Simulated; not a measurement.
Debugging a scan of one input key of Cd₃Pt, space group P6_3/mmc (unnamed code through its Python package).

Script `edit.py`:
```python
import dft as az

KGRID = (1, 1, 1)
XC = "pbesol"
DISPERSION = "d3bj"
FILLING = "Methfessel-Paxton"
MAX_ITERATIONS = 60

system = (
    az.Lattice.of([5.996325, 0.0, 0.0], [-2.998162, 5.19297, 0.0], [0.0, 0.0, 4.807102])
    .atom("Cd", [0.341934, 0.170967, 0.75])
    .atom("Cd", [0.829033, 0.170967, 0.75])
    .atom("Cd", [0.829033, 0.658066, 0.75])
    .atom("Cd", [0.658066, 0.829033, 0.25])
    .atom("Cd", [0.170967, 0.829033, 0.25])
    .atom("Cd", [0.170967, 0.341934, 0.25])
    .atom("Pt", [2 / 3, 1 / 3, 0.25])
    .atom("Pt", [1 / 3, 2 / 3, 0.75])
)

job = system.calculation()
job = job.kpoints(*KGRID)
job = job.functional(XC, dispersion=DISPERSION)
job = job.occupations(FILLING)
job = job.basis(16 * az.Ha)
job = job.scf(max_iterations=MAX_ITERATIONS)
job = job.band_table()
typed = job.input()
rows = []
for value in [0.0001, 1e-06, 1e-08]:
    edited = typed.set(az.key.scf.convergence.dr2_threshold, value)
    r = az.Session.from_dict(edited).plan().execute().report
    rows.append((value, r["free_energy_ev"], r["n_iterations"], len(r["eigenvalues_ev"][0]) if "eigenvalues_ev" in r else 0))
lines = [",".join(["threshold eV", "F eV", "iterations", "bands listed"])] + [",".join(f"{v:.4f}" if isinstance(v, float) else str(v) for v in row) for row in rows]
print("\n".join(lines))
with open("edit.csv", "w") as handle:
    handle.write("\n".join(lines) + "\n")
print(edited.to_yaml())
```

`python edit.py` gives:
```text
threshold eV,F eV,iterations,bands listed
0.0001,-73870.7276,5,90
0.0000,-73870.7276,7,90
0.0000,-73870.7276,8,90
crystal:
  lattice:
    - [5.996325, 0.0, 0.0]
    - [-2.998162, 5.19297, 0.0]
    - [0.0, 0.0, 4.807102]
  atoms:
    - { symbol: Cd, position: [0.341934, 0.170967, 0.75] }
    - { symbol: Cd, position: [0.829033, 0.170967, 0.75] }
    - { symbol: Cd, position: [0.829033, 0.658066, 0.75] }
    - { symbol: Cd, position: [0.658066, 0.829033, 0.25] }
    - { symbol: Cd, position: [0.170967, 0.829033, 0.25] }
    - { symbol: Cd, position: [0.170967, 0.341934, 0.25] }
    - { symbol: Pt, position: [0.6666666666666666, 0.3333333333333333, 0.25] }
    - { symbol: Pt, position: [0.3333333333333333, 0.6666666666666666, 0.75] }
basis:
  ecutwfc: 435.382179935808
kpoints:
  mp_grid:
    grid: [1, 1, 1]
hamiltonian:
  xc: pbesol
  dispersion: d3bj
scf:
  max_iter: 60
  occupations:
    method: methfessel_paxton
  convergence:
    dr2_threshold: 1.0e-08
output:
  eigenvalues: true
```

No error stopped it. What is wrong with the input all the same?

The fault: a single k-point is too coarse for this small cell. The correction:

```diff
--- before
+++ after
@@ -2,3 +2,3 @@
 
-KGRID = (1, 1, 1)
+KGRID = (5, 5, 6)
 XC = "pbesol"
```

After the fix:

```console
$ python edit.py
threshold eV,F eV,iterations,bands listed
0.0001,-73877.7229,5,90
0.0000,-73877.7229,6,90
0.0000,-73877.7229,7,90
crystal:
  lattice:
    - [5.996325, 0.0, 0.0]
    - [-2.998162, 5.19297, 0.0]
    - [0.0, 0.0, 4.807102]
  atoms:
    - { symbol: Cd, position: [0.341934, 0.170967, 0.75] }
    - { symbol: Cd, position: [0.829033, 0.170967, 0.75] }
    - { symbol: Cd, position: [0.829033, 0.658066, 0.75] }
    - { symbol: Cd, position: [0.658066, 0.829033, 0.25] }
    - { symbol: Cd, position: [0.170967, 0.829033, 0.25] }
    - { symbol: Cd, position: [0.170967, 0.341934, 0.25] }
    - { symbol: Pt, position: [0.6666666666666666, 0.3333333333333333, 0.25] }
    - { symbol: Pt, position: [0.3333333333333333, 0.6666666666666666, 0.75] }
basis:
  ecutwfc: 435.382179935808
kpoints:
  mp_grid:
    grid: [5, 5, 6]
hamiltonian:
  xc: pbesol
  dispersion: d3bj
scf:
  max_iter: 60
  occupations:
    method: methfessel_paxton
  convergence:
    dr2_threshold: 1.0e-08
output:
  eigenvalues: true
```

Total energies depend on the potentials; only differences at equal settings carry meaning. A total without «per atom» is that of the whole cell that was run. Dispersion corrections can be off by several per cent in the lattices of metals, and by several GPa in the pressure at a fixed cell. The mesh is modest for a metal, so energies can be off by several to tens of meV an atom and pressures by half a GPa or more; differences at equal mesh fare better. Spin-orbit coupling, which matters for elements this heavy, is left out. This cell is a computed structure, which may not be the phase found in nature. Hardware and time: 35 s on 1 thread of Arm Neoverse V1, with other jobs on the host, peak memory 0.59 GiB.
